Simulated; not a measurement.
A first try at a band structure of CaBr, space group P-6m2, using the program through its Python package.

`POSCAR_cabr`
```text
CaBr
1.0
   3.91702238    0.00000000    0.00000000
  -1.95851119    3.39224089    0.00000000
   0.00000000    0.00000000    4.34103400
Ca Br
1 1
Direct
   0.00000000    0.00000000    0.00000000
   0.33333333    0.66666667    0.50000000
```

The script, `run_bands.py`:
```python
"""Band structure of CaBr."""

import dft as az
from ase.io import read
import matplotlib.pyplot as plt
import numpy as np

SETTINGS = {
    "mesh": (7, 7, 5),
    "functional": "r2scan",
    "occupations": "Marzari-Vanderbilt",
    "n_empty": 8,
}

atoms = read("POSCAR_cabr", format="vasp")
crystal = az.Crystal.from_ase(atoms)

# high-symmetry points in fractions of the reciprocal vectors
path = [
    ("G", (0.0, 0.0, 0.0)),
    ("M", (0.5, 0.0, 0.0)),
    ("K", (0.33333, 0.33333, 0.0)),
    ("G", (0.0, 0.0, 0.0)),
    ("A", (0.0, 0.0, 0.5)),
    ("L", (0.5, 0.0, 0.5)),
    ("H", (0.33333, 0.33333, 0.5)),
    ("A", (0.0, 0.0, 0.5)),
]
calculation = (
    crystal.calculation()
    .pseudopotentials("paw")
    .kpoints(*SETTINGS["mesh"])
    .functional(SETTINGS["functional"])
    .occupations(SETTINGS["occupations"])
    .basis(24 * az.Ha)
    .band_structure([point for _, point in path], intervals=6)
    .scf(extra_bands=SETTINGS["n_empty"])
)
out = calculation.run(cores=2)
data = out.report

for key in ("converged", "n_iterations", "n_electrons", "n_kpoints", "n_pw", "n_symmetry_ops", "free_energy_ev", "fermi_energy_ev"):
    print(f"{key:18s} {data[key]}")

bands = out.band_structure()
fermi = bands.fermi_energy_ev
print(f"zero of the bands: {fermi:.3f} eV, the Fermi level found on the SCF mesh")
reciprocal = 2 * np.pi * np.linalg.inv(out.lattice.cell_ang).T
steps = np.linalg.norm(np.diff(bands.kpoints_frac @ reciprocal, axis=0), axis=1)
distance = np.concatenate([[0], np.cumsum(steps)])
fig, ax = plt.subplots(figsize=(5, 4))
for channel, colour in zip(bands.channels, ("C0", "C3")):
    ax.plot(distance, channel.eigenvalues_ev - fermi, colour, lw=1)
ax.set_xticks(distance[::6], [label for label, _ in path])
ax.set(ylim=(-4, 4), ylabel="E - E_F (eV)", xlim=(0, distance[-1]))
ax.grid(axis="x")
fig.savefig("bands.png", dpi=100)
first = bands.channels[0].eigenvalues_ev - fermi
near = np.argsort(np.abs(first.mean(axis=0)))[:4]
for band in sorted(near):
    print(f"band {band + 1}: {first[:, band].min():.3f} to {first[:, band].max():.3f} eV")
```

`python run_bands.py` gives:
```text
Traceback (most recent call last):
  File "run_bands.py", line 39, in <module>
    out = calculation.run(cores=2)
TypeError: Calculation.run() got an unexpected keyword argument 'cores'
```

What is wrong, and how is it mended?

The fault: run() has no such keyword. The change:

```diff
--- before
+++ after
@@ -38,3 +38,3 @@
 )
-out = calculation.run(cores=2)
+out = calculation.run()
 data = out.report
```

The mended script runs so:

Running `python run_bands.py` prints:
```text
converged          True
n_iterations       6
n_electrons        17.0
n_kpoints          24
n_pw               2173
n_symmetry_ops     12
free_energy_ev     -4617.318636495875
fermi_energy_ev    8.057181012811784
zero of the bands: 8.057 eV, the Fermi level found on the SCF mesh
band 9: -1.770 to 1.006 eV
band 10: 0.766 to 2.778 eV
band 11: 1.455 to 3.014 eV
band 12: 1.860 to 3.787 eV
```

Caveats:
- Absolute energies stand on the zero of these potentials, so only differences at equal settings mean something. A total without «per atom» is that of the cell as typed.
- The cell holds an odd number of electrons and is run without spin, so a magnetic state may lie lower.
- The mesh is modest for a metal, so energies can be off by several to tens of meV an atom and pressures by half a GPa or more; differences at equal mesh fare better.
- Only differences from the Fermi energy are physical; the zero of the scale is a convention.
- This cell is a computed structure, which may not be the phase found in nature.
- Levels are Kohn-Sham eigenvalues on this mesh, without spin-orbit coupling.
- Run time: 13 s on 1 thread of Intel(R) Xeon(R) Platinum 8259CL CPU @ 2.50GHz (Skylake/Cascade Lake), with other jobs on the host, peak memory 0.65 GiB.

(Lines on the test bed's own set-up are left out of the output.)
